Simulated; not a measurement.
**Sb: response to strain**

Aim: deform Sb (equal xx and yy strain of -2 %) and compute stress, forces and field gradients with LAPW, PAW and all-electron datasets made for the crystal.

Computed with an electronic-structure code (DFT PBEsol, scalar-relativistic, unless a step's input says otherwise).

## (1) The starting structure

The structure is cubic, space group Pm-3m (No. 221). Conventional cell: a = 3.160 Å, b = 3.160 Å, c = 3.160 Å, α = 90.00°, β = 90.00°, γ = 90.00°. Sb (site symmetry m-3m) has 6 Sb at 3.16 Å as nearest neighbours.

Coordinates:

```
CELL_PARAMETERS angstrom
3.16000 0.00000 0.00000
0.00000 3.16000 0.00000
0.00000 0.00000 3.16000
ATOMIC_POSITIONS crystal
Sb 0.00000 0.00000 0.00000
```

## (2) After the deformation

Space group Pm-3m before, P4/mmm after.

## (3) LAPW, all electrons

input.yaml reads:

```yaml
crystal:
  lattice:
    - [3.0968, 0.0, 0.0]
    - [0.0, 3.0968, 0.0]
    - [0.0, 0.0, 3.16]
  atoms:
    - { symbol: Sb, position: [0.0, 0.0, 0.0] }
kpoints:
  mp_grid: { grid: [13, 13, 13] }
  band_path:
    path:
      - [0.0, 0.0, 0.0]
      - [0.0, 0.5, 0.0]
      - [0.5, 0.5, 0.0]
      - [0.0, 0.0, 0.0]
      - [0.0, 0.0, 0.5]
      - [0.0, 0.5, 0.5]
      - [0.5, 0.5, 0.5]
      - [0.0, 0.0, 0.5]
      - [0.0, 0.5, 0.0]
    npoints: 5
scf:
  occupations: { method: fermi_dirac, width: 0.05 }
hamiltonian:
  xc: pbesol
  pseudopotentials: { kind: all_electron, lapw: { basis_error: 0.001 } }
output:
  forces: true
  stress: true
  eigenvalues: true
```

Started as:

```bash
> dft run input.yaml --threads 1 --pin off --max-ram 3072MiB --backend cpu --events-out ev --progress --plain --runs-dir out
```

The log of the run, cut to the lines that bear on the results:

```text
LAPW: plane waves up to 7.149 Å⁻¹, error target 1.0e-3 eV per atom; small_component_spin mean_spin; Sb in spheres of 1.548 Å, 23 of its electrons in bands, Dirac shells []
[...]
Pseudopotentials: kind: all_electron
Pseudopotential: Sb, LAPW, valence charge 23, Koelling and Harmon's equation, gaussian nucleus
Functional definition: PBEsol
[...]
Crystal: 1 atoms, lattice volume = 30.305 Å³
Basis set: ecut = 194.7080443220381 eV, 179 PW (Γ), exchange–correlation at level 2
Bands: 16, of which v1, the nominal top of the filled ones, is band 12 counted from 1 (11 counted from 0)
Symmetry: 16 space group operations
Space group: P4/mmm (ITA 123), of the structure as read, at distance tolerance 3.1e-5 Å
k-points: 196 of 2197
[...]
SCF iter   1: F=—  HF=-176291.783250 eV  |F-HF|=—  |Δ(HF+E_count)|=         —  Δρ=8.81e-3  dr2=1.59e-2  ethr=6.90e-5  ⟨swp⟩=3.1  Hψ=21896  notcnv=0
[...]
SCF iter   6: F=-176291.779405 eV  HF=-176291.779405 eV  |F-HF|=8.44e-10  |Δ(HF+E_count)|=   4.03e-7  Δρ=1.38e-6  dr2=4.85e-10  ethr=8.64e-10  ⟨swp⟩=3.0  Hψ=9202  notcnv=0
[...]
NSCF: frozen V_eff on 41 k-points
SCF converged after 6 iterations
Free energy (F): -176291.779405 eV
[...]
E sigma→0 (E₀):  -176291.777906 eV
Entropy (-TS):   -0.002999 eV (-2.999 meV/atom)
Fermi energy:    12.264821 eV
[...]
--- Forces (eV/Å), atoms counted from 1 ---
  atom   1  Sb    -0.00000000     0.00000000     0.00000000
[...]
--- Stress (GPa, compression-positive) ---
       -2.030046       0.000000       0.000000
        0.000000      -2.030046       0.000000
        0.000000       0.000000      -5.126421
  P = ⅓ Tr σ = -3.0622 GPa (-30.622 kbar)
--- Band table (eV; the first three rows and the last of 196) ---
  k-point 0: bands = ["-131.8360", "-84.8592", "-84.8589", "-84.8589", "-16.8924", "-16.8737", "-16.7148", "-16.7148", "-16.7118", "-0.0759", "15.0586", "15.6108", "15.6108", "19.1128", "19.4708", "20.3278"]
[...]
```

It took 7.3 s on 1 thread of Intel Xeon 6975P-C (Granite Rapids), shared host; peak memory 0.37 GiB.

Result: pressure -3.06 GPa; no gap.

## (4) PAW with frozen cores

input.yaml reads:

```yaml
crystal:
  lattice:
    - [3.0968, 0.0, 0.0]
    - [0.0, 3.0968, 0.0]
    - [0.0, 0.0, 3.16]
  atoms:
    - { symbol: Sb, position: [0.0, 0.0, 0.0] }
kpoints:
  mp_grid: { grid: [13, 13, 13] }
scf:
  occupations: { method: fermi_dirac, width: 0.05 }
hamiltonian:
  xc: pbesol
  pseudopotentials: { kind: paw }
output:
  forces: true
  stress: true
  eigenvalues: true
  efg: { contact_densities: true }
```

Started as:

```bash
> dft run input.yaml --threads 1 --pin off --max-ram 3072MiB --backend cpu --events-out ev --progress --plain --runs-dir out
```

The log of the run, cut to the lines that bear on the results:

```text
Sb: output.efg is read without spin–orbit coupling, which moves field gradients at and beside such atoms by some per cent and up to a factor of two; PAW files take it under magnetization.noncollinear and magnetization.spin_orbit
[...]
Pseudopotentials: kind: paw
Pseudopotential: Sb, paw, valence charge 15, recommended cutoff 420 eV (normal)
[... 1 set-up line as earlier in the session ...]
[...]
Crystal: 1 atoms, lattice volume = 30.305 Å³
Basis set: ecut = 420 eV, 603 PW (Γ), exchange–correlation on 48×48×48 points (8 copies of the dense FFT grid, shifted against one another)
Bands: 12, of which v1, the nominal top of the filled ones, is band 8 counted from 1 (7 counted from 0)
[... 2 set-up lines as earlier in the session ...]
k-points: 196 of 2197
[...]
SCF converged after 7 iterations
Free energy (F): -6408.051831 eV
[...]
E sigma→0 (E₀):  -6408.050331 eV
Entropy (-TS):   -0.003000 eV (-3.000 meV/atom)
Fermi energy:    9.635091 eV
[...]
--- Forces (eV/Å), atoms counted from 1 ---
  atom   1  Sb     0.00000000    -0.00000000     0.00000000
[...]
--- Stress (GPa, compression-positive) ---
       -2.045076       0.000000       0.000000
        0.000000      -2.045076       0.000000
        0.000000       0.000000      -5.140539
  P = ⅓ Tr σ = -3.0769 GPa (-30.769 kbar)
--- PAW observables at the nuclei: V_zz in 10²¹ V/m², potentials from the cell's mean, atoms counted from 1 ---
  atom   1  Sb V_zz =    +0.857770   η = 0.0000   by run symmetry: allowed
            electrostatic potential = -8409.403407 V   contact ρ = 1348195.908482 e/Å³
--- Band table (eV; the first three rows and the last of 196) ---
  k-point 0: bands = ["-19.5227", "-19.5039", "-19.3453", "-19.3453", "-19.3424", "-2.7061", "12.4306", "12.9831", "12.9831", "16.4778", "16.8352", "17.6876"]
[...]
```

Wall time 2.5 s (1 thread of Intel Xeon 6975P-C (Granite Rapids), shared host); peak memory 0.42 GiB.

Read from it: pressure -3.08 GPa; no gap; Vzz Sb 0.86 (η = 0.00) (10²¹ V/m²).

## (5) All-electron PAW on datasets made for the crystal

Changes to input.yaml since step 4:

```diff
@@ -13,3 +13,3 @@
   xc: pbesol
-  pseudopotentials: { kind: paw }
+  pseudopotentials: { kind: all_electron, datasets: crystal }
 output:
```

Started as:

```bash
> dft run input.yaml --threads 1 --pin off --max-ram 3072MiB --backend cpu --events-out ev --progress --plain --runs-dir out
```

The log of the run, cut to the lines that bear on the results:

```text
[...]
Sb: output.efg is read without spin–orbit coupling, which moves field gradients at and beside such atoms by some per cent and up to a factor of two; PAW files take it under magnetization.noncollinear and magnetization.spin_orbit
[...]
[... 1 set-up line as earlier in the session ...]
Pseudopotential: Sb, paw, valence charge 15, recommended cutoff 140 eV (normal), Koelling and Harmon's equation, gaussian nucleus
[... 1 set-up line as earlier in the session ...]
[...]
Crystal: 1 atoms, lattice volume = 30.305 Å³
Basis set: ecut = 140 eV, 111 PW (Γ), exchange–correlation on 30×30×30 points (8 copies of the dense FFT grid, shifted against one another)
Bands: 7, of which v1, the nominal top of the filled ones, is band 3 counted from 1 (2 counted from 0)
[... 2 set-up lines as earlier in the session ...]
k-points: 196 of 2197
[...]
Fermi energy:    12.264887 eV
[...]
  The terms above E_closure are by the made datasets' own strengths, without shells solved beside the bands.
--- Forces (eV/Å), atoms counted from 1 ---
  atom   1  Sb    -0.00000000     0.00000000    -0.00000000
[...]
--- Stress (GPa, compression-positive) ---
       -2.032374       0.000000       0.000000
        0.000000      -2.032374       0.000000
        0.000000       0.000000      -5.128650
  P = ⅓ Tr σ = -3.0645 GPa (-30.645 kbar)
  It holds what live shells' own plane waves past their cutoff add
--- PAW observables at the nuclei: V_zz in 10²¹ V/m², potentials from the cell's mean, atoms counted from 1 ---
  atom   1  Sb V_zz =    +0.892261   η = 0.0000   by run symmetry: allowed
            electrostatic potential = -8407.453859 V   contact ρ = 1348067.917408 e/Å³
--- Band table (eV; the first three rows and the last of 196) ---
  k-point 0: bands = ["-0.0759", "15.0587", "15.6109", "15.6109", "19.1127"]
[...]
```

Run time: 3.1 s. Hardware: 1 thread of Intel Xeon 6975P-C (Granite Rapids), shared host; peak memory 0.4 GiB.

Result: pressure -3.06 GPa; no gap; Vzz Sb 0.89 (η = 0.00) (10²¹ V/m²).

## (6) Stress and forces compared

Stress (GPa, compression positive):

```
          method     xx     yy     zz    yz    xz    xy
            LAPW  -2.03  -2.03  -5.13  0.00  0.00  0.00
             PAW  -2.05  -2.05  -5.14  0.00  0.00  0.00
crystal datasets  -2.03  -2.03  -5.13  0.00  0.00  0.00
```

| method | pressure (GPa) | Vzz Sb (10²¹ V/m²) | SCF cycles, all passes |
| --- | --- | --- | --- |
| LAPW | -3.06 | – | 6 |
| PAW | -3.08 | 0.86 | 7 |
| crystal datasets | -3.06 | 0.89 | 6 |

## (7) What came out

| quantity | value |
| --- | --- |
| pressure | LAPW -3.06, PAW -3.08, crystal datasets -3.06 GPa |
| largest shear or deviatoric stress (LAPW) | 2.06 GPa |

**Reading.** The largest part of the stress beyond the pressure is 2.06 GPa in size, in the zz component. No run of the undeformed cell stands beside it, so the pressure holds what the given cell had before the change. PAW: stress within 0.02 GPa of LAPW. Crystal datasets: stress within 0.01 GPa of LAPW. Spin-orbit coupling is left out, though the cell holds Sb; in elements this heavy it can shift bands and gaps by tenths of an eV.
